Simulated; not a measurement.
# NbH (quintet): wave-function methods side by side at distance Nb1–H2 = 1.933 Å, def2-TZVP

Aim: climb from Hartree-Fock through coupled cluster and multireference methods for NbH (quintet) at one geometry and basis, and see what each rung misses.

Program: an electronic-structure code, Gaussian basis. Level of theory: def2-TZVP, core rule «outside noble gas», up to 4 orbitals frozen. These are calculated values, not measurements.

To be run: UHF; CCSD(T) on ROHF; CCSD(T) on UHF; CISD as a restricted active space (open shells left free, so some higher excitations enter); CCSDT(Q) on ROHF; CCSDT(Q) on UHF; CASSCF and MRCISD+Q, 6 electrons in 6 orbitals; CASSCF and NEVPT2, 6 electrons in 6 orbitals; CASSCF and MRCISD+Q, 6 electrons in 7 orbitals; CASSCF and NEVPT2, 6 electrons in 7 orbitals; Full CI.

21 further runs of the same task are left out: 6 for a known fault of the program, 12 that didn't finish, 3 set aside as unsound or not needed. Runs told in other sessions of the task aren't counted.

## Step 1: The geometry

The geometry derives from a PBE0/def2-TZVP stationary point (not a proven minimum). One bond is set to the value named and the two fragments are kept rigid. No spin-orbit coupling is included. Elements past krypton take def2 core potentials.

2 atoms, charge 0, spin multiplicity 5.

Atoms are counted from 1 here; the program's logs count them from 0.

Bond lengths: Nb1–H2 1.933 Å.

In the tables R marks a restricted open-shell determinant and U an unrestricted one; 'pair' is the active space of 6 electrons in 6 orbitals; 'valence' is the active space of 6 electrons in 7 orbitals; energies count from the table's Hartree-Fock row.

## Step 2: UHF

The input, in.yaml:

```yaml
crystal:
  periodic: [false, false, false]
  atoms:
    - {symbol: Nb, position_ang: [0.000000, 0.000000, 0.000000]}
    - {symbol: H, position_ang: [0.000000, 0.000000, 1.933000]}
basis:
  gaussian: {orbitals: def2-TZVP}
magnetization: {spin_polarized: true, initial_magnetization: 4}
hamiltonian: {xc: hf}
output: {orbitals: {seedname: orbitals}}
```

Launch:

```console
> dft run in.yaml --threads 1 --pin off --events-out ev --progress --plain --max-ram 2393MiB
```

Log:

```text
Functional definition: HF
  name "HF"
  cite "Fock, Z. Phys. 61, 126 (1930) doi:10.1007/BF01340294"
  parent pbe
  exchange = exact_x
  correlation = 0
493 factors; their error is unknown
mean field evaluation 1: about -1546.8980 eV, gradient 9.7e0 eV
mean field evaluation 2: about -1547.6612 eV, gradient 3.8e0 eV
mean field evaluation 4: about -1547.9257 eV, gradient 9.7e-1 eV
mean field evaluation 8: about -1547.9752 eV, gradient 6.6e-2 eV
mean field evaluation 16: about -1548.0632 eV, gradient 2.6e-5 eV
mean field evaluation 32: about -1548.0037 eV, gradient 1.5e-1 eV
mean field evaluation 64: about -1547.5581 eV, gradient 4.7e0 eV
mean field evaluation 96: about -1547.3250 eV, gradient 1.5e0 eV
mean field evaluation 128: about -1547.9438 eV, gradient 6.6e-1 eV
mean field -1548.06323535 eV, -56.8902745842 hartree, gradient 6.8e-6 eV, S^2 6.028848; 4 other end points of the search recorded, 0 dependent functions left out
reference -1548.06323535 eV, -56.8902745842 hartree; 9, 5 occupied and 37, 41 virtual orbitals, 493 factors
Total energy: -1548.06323535 eV, -56.8902745842 hartree
```

Run time: 0.81 s. Hardware: 1 thread of Intel Xeon at 2.60GHz, shared host.

From the report: ⟨S²⟩ of the determinant 6.029 (pure quintet: 6.00).

## Step 3: CCSD(T) on ROHF

The input, in.yaml:

```yaml
crystal:
  periodic: [false, false, false]
  atoms:
    - {symbol: Nb, position_ang: [0.000000, 0.000000, 0.000000]}
    - {symbol: H, position_ang: [0.000000, 0.000000, 1.933000]}
basis:
  gaussian: {orbitals: def2-TZVP}
magnetization: {spin_polarized: false, initial_magnetization: 4}
correlation: {method: ccsd_t, electrons: outside_noble_gas}
output: {forces: true}
```

Same command.

Log, shortened:

```text
Functional definition: HF
  name "HF"
  cite "Fock, Z. Phys. 61, 126 (1930) doi:10.1007/BF01340294"
  parent pbe
[...]
405 factors; integrals over basis functions are off by at most 1.5e-3 eV
[...]
mean field -1547.89577254 eV, -56.8841204395 hartree, gradient 2.9e-6 eV, S^2 6.000000; 37 other end points of the search recorded, 0 dependent functions left out
[...]
determinant -1547.89577254 eV, -56.8841204395 hartree, with singles and doubles -1550.03343253 eV, -56.9626779953 hartree
determinant -1547.78464719 eV, -56.8800366580 hartree, with singles and doubles -1549.97389505 eV, -56.9604900331 hartree
determinant -1547.21470375 eV, -56.8590916229 hartree, with singles and doubles -1549.42562100 eV, -56.9403413333 hartree
determinant -1547.12973563 eV, -56.8559691023 hartree, with singles and doubles -1549.07010627 eV, -56.9272764079 hartree
[...]
determinant -1547.78464719 eV, -56.8800366580 hartree, with singles and doubles -1549.97919283 eV, -56.9606847227 hartree
[...]
4 core orbitals not correlated: weight in the atoms' cores, before any rotation towards them, 0.999 or more for the frozen orbitals, at most 0.000 for the correlated occupied ones
reference -1547.89577254 eV, -56.8841204395 hartree; 5, 1 occupied and 37, 41 virtual orbitals, 405 factors
second order -1.66193986 eV of doubles, -0.01431215 eV of singles
cycle   1  -2.14033129 eV  change   -1.5e-7 eV  update   3.4e-6
[...]
cycle   9  -2.14033224 eV  change   -1.2e-8 eV  update   5.9e-8
perturbative correction -0.05522707 eV, -0.0020295573 hartree
[...]
Total energy: -1550.09133185 eV, -56.9648057560 hartree
Atom 0 at     0.000000     0.000000     0.000000 Å, force     0.000000    -0.000000     1.202175 eV/Å
Atom 1 at     0.000000     0.000000     1.933000 Å, force    -0.000000     0.000000    -1.202175 eV/Å
Dipole moment:     0.000000    -0.000000    -0.592708 e Å
```

Run time: 12 s. Hardware: 1 thread of Intel Xeon at 2.60GHz, shared host.

From the report: correlation -2.1956 eV; T1 0.056; largest double amplitude 0.06.

## Step 4: CCSD(T) on UHF

Edit in.yaml of step 3 so:

```diff
@@ -7,3 +7,3 @@
   gaussian: {orbitals: def2-TZVP}
-magnetization: {spin_polarized: false, initial_magnetization: 4}
+magnetization: {spin_polarized: true, initial_magnetization: 4}
 correlation: {method: ccsd_t, electrons: outside_noble_gas}
```

Launched as before.

Log, shortened:

```text
Functional definition: HF
  name "HF"
  cite "Fock, Z. Phys. 61, 126 (1930) doi:10.1007/BF01340294"
  parent pbe
[...]
405 factors; integrals over basis functions are off by at most 1.5e-3 eV
[...]
mean field -1548.06338912 eV, -56.8902802349 hartree, gradient 1.9e-6 eV, S^2 6.028848; 35 other end points of the search recorded, 0 dependent functions left out
determinant -1548.06338912 eV, -56.8902802349 hartree, with singles and doubles -1550.13648318 eV, -56.9664650367 hartree
determinant -1547.93580923 eV, -56.8855917608 hartree, with singles and doubles -1550.06637539 eV, -56.9638886230 hartree
determinant -1547.37432348 eV, -56.8649575401 hartree, with singles and doubles -1549.50987294 eV, -56.9434375350 hartree
determinant -1547.25245748 eV, -56.8604790469 hartree, with singles and doubles -1549.15429490 eV, -56.9303702831 hartree
[...]
determinant -1547.93580923 eV, -56.8855917608 hartree, with singles and doubles -1550.07028820 eV, -56.9640324159 hartree
4 core orbitals not correlated: weight in the atoms' cores, before any rotation towards them, 0.999 or more for the frozen orbitals, at most 0.000 for the correlated occupied ones
reference -1548.06338912 eV, -56.8902802349 hartree; 5, 1 occupied and 37, 41 virtual orbitals, 405 factors
second order -1.64331368 eV of doubles, -0.00000000 eV of singles
cycle   1  -2.07497563 eV  change    7.8e-7 eV  update   6.3e-6
[...]
cycle  16  -2.07497450 eV  change   -3.0e-8 eV  update   6.4e-8
perturbative correction -0.05329409 eV, -0.0019585217 hartree
[...]
Total energy: -1550.19165771 eV, -56.9684926632 hartree
Atom 0 at     0.000000     0.000000     0.000000 Å, force     0.000000    -0.000000     1.200053 eV/Å
Atom 1 at     0.000000     0.000000     1.933000 Å, force     0.000000    -0.000000    -1.200053 eV/Å
Dipole moment:    -0.000000     0.000000    -0.595623 e Å
```

Run time: 9.5 s. Hardware: 1 thread of Intel Xeon at 2.60GHz, shared host.

From the report: ⟨S²⟩ of the determinant 6.029 (pure quintet: 6.00); correlation -2.1283 eV; T1 0.041; largest double amplitude 0.06.

## Step 5: CISD as a restricted active space (open shells left free, so some higher excitations enter)

The input, in.yaml:

```yaml
crystal:
  periodic: [false, false, false]
  atoms:
    - {symbol: Nb, position_ang: [0.000000, 0.000000, 0.000000]}
    - {symbol: H, position_ang: [0.000000, 0.000000, 1.933000]}
basis:
  gaussian: {orbitals: def2-TZVP}
magnetization: {spin_polarized: false, initial_magnetization: 4}
correlation: {active_space: {ras: {orbitals: [1, 4, 37], electrons: 6, max_holes: 2, max_particles: 2}, fixed_orbitals: true}}
```

Launched as before.

Log, shortened:

```text
Functional definition: HF
  name "HF"
  cite "Fock, Z. Phys. 61, 126 (1930) doi:10.1007/BF01340294"
  parent pbe
[...]
405 factors; integrals over basis functions are off by at most 1.5e-3 eV
[...]
mean field -1547.89577254 eV, -56.8841204395 hartree, gradient 2.9e-6 eV, S^2 6.000000; 24 other end points of the search recorded, 0 dependent functions left out
reference -1547.89577254 eV, -56.8841204395 hartree; 9, 5 occupied and 37, 41 virtual orbitals, 405 factors
state -1549.97565825 eV, -56.9605548294 hartree
Total energy: -1549.97565825 eV, -56.9605548294 hartree
```

It took 3.6 s on 1 thread of Intel Xeon at 2.60GHz, shared host.

From the report: 10,808 determinants.

## Step 6: CCSDT(Q) on ROHF

Edit in.yaml of step 5 so:

```diff
@@ -8,2 +8,2 @@
 magnetization: {spin_polarized: false, initial_magnetization: 4}
-correlation: {active_space: {ras: {orbitals: [1, 4, 37], electrons: 6, max_holes: 2, max_particles: 2}, fixed_orbitals: true}}
+correlation: {method: ccsdt_q, electrons: outside_noble_gas}
```

The command is unchanged.

Log, shortened:

```text
Functional definition: HF
  name "HF"
  cite "Fock, Z. Phys. 61, 126 (1930) doi:10.1007/BF01340294"
  parent pbe
[...]
681 factors; integrals over basis functions are off by at most 1.7e-7 eV
[...]
mean field -1547.89578029 eV, -56.8841207241 hartree, gradient 2.5e-6 eV, S^2 6.000000; 37 other end points of the search recorded, 0 dependent functions left out
[...]
determinant -1547.89578029 eV, -56.8841207241 hartree, with singles and doubles -1550.03343495 eV, -56.9626780841 hartree
determinant -1547.78465646 eV, -56.8800369988 hartree, with singles and doubles -1549.97389702 eV, -56.9604901055 hartree
determinant -1547.21471481 eV, -56.8590920296 hartree, with singles and doubles -1549.42563740 eV, -56.9403419361 hartree
determinant -1547.12974504 eV, -56.8559694480 hartree, with singles and doubles -1549.07012449 eV, -56.9272770775 hartree
[...]
determinant -1544.66897937 eV, -56.7655379776 hartree, with singles and doubles -1546.83753852 eV, -56.8452310566 hartree
determinant -1544.49056472 eV, -56.7589813600 hartree, with singles and doubles -1546.81856174 eV, -56.8445336728 hartree
determinant -1547.89578029 eV, -56.8841207241 hartree, with singles and doubles -1550.03610518 eV, -56.9627762131 hartree
determinant -1547.78465646 eV, -56.8800369988 hartree, with singles and doubles -1549.97919547 eV, -56.9606848198 hartree
4 core orbitals not correlated: weight in the atoms' cores, before any rotation towards them, 0.999 or more for the frozen orbitals, at most 0.000 for the correlated occupied ones
reference -1547.89578029 eV, -56.8841207241 hartree; 5, 1 occupied and 37, 41 virtual orbitals, 681 factors
second order -1.66194317 eV of doubles, -0.01431193 eV of singles
cycle   1  -1.94686272 eV  change   -2.7e-1 eV  update   6.3e-2
[...]
cycle  21  -2.21435747 eV  change    4.2e-7 eV  update   4.1e-7
perturbative correction -0.00134124 eV, -0.0000492897 hartree
Total energy: -1550.11147899 eV, -56.9655461497 hartree
```

Wall time 18 s (1 thread of Intel Xeon at 2.60GHz, shared host).

From the report: correlation -2.2157 eV; T1 0.057; largest double amplitude 0.06.

## Step 7: CCSDT(Q) on UHF

Edit in.yaml of step 6 so:

```diff
@@ -7,3 +7,3 @@
   gaussian: {orbitals: def2-TZVP}
-magnetization: {spin_polarized: false, initial_magnetization: 4}
+magnetization: {spin_polarized: true, initial_magnetization: 4}
 correlation: {method: ccsdt_q, electrons: outside_noble_gas}
```

The command is unchanged.

Log, shortened:

```text
Functional definition: HF
  name "HF"
  cite "Fock, Z. Phys. 61, 126 (1930) doi:10.1007/BF01340294"
  parent pbe
[...]
681 factors; integrals over basis functions are off by at most 1.7e-7 eV
[...]
mean field -1548.06339618 eV, -56.8902804946 hartree, gradient 9.0e-6 eV, S^2 6.028848; 36 other end points of the search recorded, 0 dependent functions left out
determinant -1548.06339618 eV, -56.8902804946 hartree, with singles and doubles -1550.13623771 eV, -56.9664560158 hartree
determinant -1547.93581746 eV, -56.8855920629 hartree, with singles and doubles -1550.06660638 eV, -56.9638971116 hartree
determinant -1547.37433234 eV, -56.8649578654 hartree, with singles and doubles -1549.50973978 eV, -56.9434326416 hartree
determinant -1547.25246645 eV, -56.8604793765 hartree, with singles and doubles -1549.15428666 eV, -56.9303699801 hartree
[...]
determinant -1544.81226006 eV, -56.7708034458 hartree, with singles and doubles -1546.89164113 eV, -56.8472192907 hartree
determinant -1544.73584439 eV, -56.7679952218 hartree, with singles and doubles -1546.83681292 eV, -56.8452043912 hartree
determinant -1548.06339618 eV, -56.8902804946 hartree, with singles and doubles -1550.13836625 eV, -56.9665342382 hartree
determinant -1547.93581746 eV, -56.8855920629 hartree, with singles and doubles -1550.07029093 eV, -56.9640325164 hartree
4 core orbitals not correlated: weight in the atoms' cores, before any rotation towards them, 0.999 or more for the frozen orbitals, at most 0.000 for the correlated occupied ones
reference -1548.06339618 eV, -56.8902804946 hartree; 5, 1 occupied and 37, 41 virtual orbitals, 681 factors
second order -1.64331664 eV of doubles, -0.00000000 eV of singles
cycle   1  -1.90712815 eV  change   -2.6e-1 eV  update   5.9e-2
[...]
cycle  20  -2.14690979 eV  change    1.2e-7 eV  update   5.2e-7
perturbative correction -0.00141955 eV, -0.0000521675 hartree
Total energy: -1550.21172552 eV, -56.9692301416 hartree
```

Wall time 18 s (1 thread of Intel Xeon at 2.60GHz, shared host).

From the report: ⟨S²⟩ of the determinant 6.029 (pure quintet: 6.00); correlation -2.1483 eV; T1 0.043; largest double amplitude 0.06.

## Step 8: CASSCF and MRCISD+Q, 6 electrons in 6 orbitals

The input, in.yaml:

```yaml
crystal:
  periodic: [false, false, false]
  atoms:
    - {symbol: Nb, position_ang: [0.000000, 0.000000, 0.000000]}
    - {symbol: H, position_ang: [0.000000, 0.000000, 1.933000]}
basis:
  gaussian: {orbitals: def2-TZVP}
magnetization: {spin_polarized: false, initial_magnetization: 4}
correlation: {method: fic_mrcisd_q, electrons: outside_noble_gas, active_space: {window: {electrons: 6, orbitals: 6}}}
```

Launched as before.

Log, shortened:

```text
Functional definition: HF
  name "HF"
  cite "Fock, Z. Phys. 61, 126 (1930) doi:10.1007/BF01340294"
  parent pbe
[...]
405 factors; integrals over basis functions are off by at most 1.5e-3 eV
[...]
mean field -1547.89577254 eV, -56.8841204395 hartree, gradient 2.9e-6 eV, S^2 6.000000; 24 other end points of the search recorded, 0 dependent functions left out
reference -1547.89577254 eV, -56.8841204395 hartree; 9, 5 occupied and 37, 41 virtual orbitals, 405 factors
state -1548.37490185 eV, -56.9017281169 hartree
contracted CI cycle   1: correlation 0.00000000 eV, 0.0000000000 hartree, residual 9.83e0 eV
contracted CI cycle   2: correlation -1.56965836 eV, -0.0576838807 hartree, residual 1.66e0 eV
contracted CI cycle   3: correlation -1.63049800 eV, -0.0599196961 hartree, residual 6.00e-1 eV
contracted CI cycle   4: correlation -1.64154070 eV, -0.0603255081 hartree, residual 2.81e-1 eV
contracted CI cycle   5: correlation -1.64350409 eV, -0.0603976614 hartree, residual 1.34e-1 eV
contracted CI cycle   6: correlation -1.64404266 eV, -0.0604174535 hartree, residual 7.18e-2 eV
contracted CI cycle   7: correlation -1.64417654 eV, -0.0604223732 hartree, residual 3.39e-2 eV
contracted CI cycle   8: correlation -1.64421381 eV, -0.0604237429 hartree, residual 1.74e-2 eV
contracted CI cycle   9: correlation -1.64422305 eV, -0.0604240826 hartree, residual 9.44e-3 eV
contracted CI cycle  10: correlation -1.64422557 eV, -0.0604241751 hartree, residual 4.99e-3 eV
contracted CI cycle  11: correlation -1.64422628 eV, -0.0604242015 hartree, residual 2.70e-3 eV
contracted CI cycle  12: correlation -1.64422649 eV, -0.0604242088 hartree, residual 1.33e-3 eV
contracted CI cycle  13: correlation -1.64422653 eV, -0.0604242106 hartree, residual 5.92e-4 eV
state -1548.37490185 eV, -56.9017281169 hartree; corrected -1550.08930723 eV, -56.9647313523 hartree
Total energy: -1550.08930723 eV, -56.9647313523 hartree
```

Wall time 6 s (1 thread of Intel Xeon at 2.60GHz, shared host).

From the report: 18 determinants; active occupations 1.96, 1.00, 1.00, 1.00, 1.00, 0.04.

## Step 9: CASSCF and NEVPT2, 6 electrons in 6 orbitals

Edit in.yaml of step 8 so:

```diff
@@ -8,2 +8,2 @@
 magnetization: {spin_polarized: false, initial_magnetization: 4}
-correlation: {method: fic_mrcisd_q, electrons: outside_noble_gas, active_space: {window: {electrons: 6, orbitals: 6}}}
+correlation: {method: sc_nevpt2, electrons: outside_noble_gas, active_space: {window: {electrons: 6, orbitals: 6}}}
```

Launched as before.

Log, shortened:

```text
Functional definition: HF
  name "HF"
  cite "Fock, Z. Phys. 61, 126 (1930) doi:10.1007/BF01340294"
  parent pbe
[...]
405 factors; integrals over basis functions are off by at most 1.5e-3 eV
[...]
mean field -1547.89577254 eV, -56.8841204395 hartree, gradient 2.9e-6 eV, S^2 6.000000; 24 other end points of the search recorded, 0 dependent functions left out
reference -1547.89577254 eV, -56.8841204395 hartree; 9, 5 occupied and 37, 41 virtual orbitals, 405 factors
state -1548.37490185 eV, -56.9017281169 hartree
state -1548.37490185 eV, -56.9017281169 hartree; corrected -1549.54785609 eV, -56.9448333901 hartree
Total energy: -1549.54785609 eV, -56.9448333901 hartree
```

Wall time 5.5 s (1 thread of Intel Xeon at 2.60GHz, shared host).

From the report: 18 determinants; active occupations 1.96, 1.00, 1.00, 1.00, 1.00, 0.04.

## Step 10: CASSCF and MRCISD+Q, 6 electrons in 7 orbitals

The input, in.yaml:

```yaml
crystal:
  periodic: [false, false, false]
  atoms:
    - {symbol: Nb, position_ang: [0.000000, 0.000000, 0.000000]}
    - {symbol: H, position_ang: [0.000000, 0.000000, 1.933000]}
basis:
  gaussian: {orbitals: def2-TZVP}
magnetization: {spin_polarized: false, initial_magnetization: 4}
correlation: {method: fic_mrcisd_q, electrons: outside_noble_gas, active_space: {window: {electrons: 6, orbitals: 7}, shells: [{species: H, l: s, shell: 1}, {species: Nb, l: s, shell: 5}, {species: Nb, l: d, shell: 4}]}}
```

Same command.

Log, shortened:

```text
Functional definition: HF
  name "HF"
  cite "Fock, Z. Phys. 61, 126 (1930) doi:10.1007/BF01340294"
  parent pbe
[...]
681 factors; integrals over basis functions are off by at most 1.7e-7 eV
[...]
mean field -1547.89578029 eV, -56.8841207241 hartree, gradient 2.5e-6 eV, S^2 6.000000; 24 other end points of the search recorded, 0 dependent functions left out
reference -1547.89578029 eV, -56.8841207241 hartree; 9, 5 occupied and 37, 41 virtual orbitals, 681 factors
state -1548.38198577 eV, -56.9019884460 hartree
contracted CI cycle   1: correlation 0.00000000 eV, 0.0000000000 hartree, residual 9.83e0 eV
contracted CI cycle   2: correlation -1.56780168 eV, -0.0576156491 hartree, residual 1.66e0 eV
contracted CI cycle   3: correlation -1.62854403 eV, -0.0598478892 hartree, residual 5.84e-1 eV
contracted CI cycle   4: correlation -1.63867281 eV, -0.0602201150 hartree, residual 2.60e-1 eV
contracted CI cycle   5: correlation -1.64023969 eV, -0.0602776967 hartree, residual 1.13e-1 eV
contracted CI cycle   6: correlation -1.64060065 eV, -0.0602909618 hartree, residual 5.64e-2 eV
contracted CI cycle   7: correlation -1.64067678 eV, -0.0602937594 hartree, residual 2.35e-2 eV
contracted CI cycle   8: correlation -1.64069365 eV, -0.0602943795 hartree, residual 1.08e-2 eV
contracted CI cycle   9: correlation -1.64069698 eV, -0.0602945019 hartree, residual 5.25e-3 eV
contracted CI cycle  10: correlation -1.64069766 eV, -0.0602945270 hartree, residual 2.23e-3 eV
contracted CI cycle  11: correlation -1.64069778 eV, -0.0602945314 hartree, residual 9.45e-4 eV
state -1548.38198577 eV, -56.9019884460 hartree; corrected -1550.09222176 eV, -56.9648384594 hartree
Total energy: -1550.09222176 eV, -56.9648384594 hartree
Checks for a lower state left out: starts, orbital_swaps
```

It took 3.2 s on 1 thread of Intel Xeon at 2.60GHz, shared host.

From the report: 36 determinants; active occupations 1.96, 1.00, 1.00, 1.00, 1.00, 0.04, 0.00.

## Step 11: CASSCF and NEVPT2, 6 electrons in 7 orbitals

The input, in.yaml:

```yaml
crystal:
  periodic: [false, false, false]
  atoms:
    - {symbol: Nb, position_ang: [0.000000, 0.000000, 0.000000]}
    - {symbol: H, position_ang: [0.000000, 0.000000, 1.933000]}
basis:
  gaussian: {orbitals: def2-TZVP}
magnetization: {spin_polarized: false, initial_magnetization: 4}
correlation: {method: sc_nevpt2, electrons: outside_noble_gas, active_space: {window: {electrons: 6, orbitals: 7}, shells: [{species: H, l: s, shell: 1}, {species: Nb, l: s, shell: 5}, {species: Nb, l: d, shell: 4}]}}
```

Launched as before.

Log, shortened:

```text
Functional definition: HF
  name "HF"
  cite "Fock, Z. Phys. 61, 126 (1930) doi:10.1007/BF01340294"
  parent pbe
[...]
681 factors; integrals over basis functions are off by at most 1.7e-7 eV
[...]
mean field -1547.89578029 eV, -56.8841207241 hartree, gradient 2.5e-6 eV, S^2 6.000000; 24 other end points of the search recorded, 0 dependent functions left out
reference -1547.89578029 eV, -56.8841207241 hartree; 9, 5 occupied and 37, 41 virtual orbitals, 681 factors
state -1548.38198577 eV, -56.9019884460 hartree
state -1548.38198577 eV, -56.9019884460 hartree; corrected -1549.55454383 eV, -56.9450791600 hartree
Total energy: -1549.55454383 eV, -56.9450791600 hartree
Checks for a lower state left out: starts, orbital_swaps
```

It took 2.7 s on 1 thread of Intel Xeon at 2.60GHz, shared host.

From the report: 36 determinants; active occupations 1.96, 1.00, 1.00, 1.00, 1.00, 0.04, 0.00.

[end of part 1 of 2]
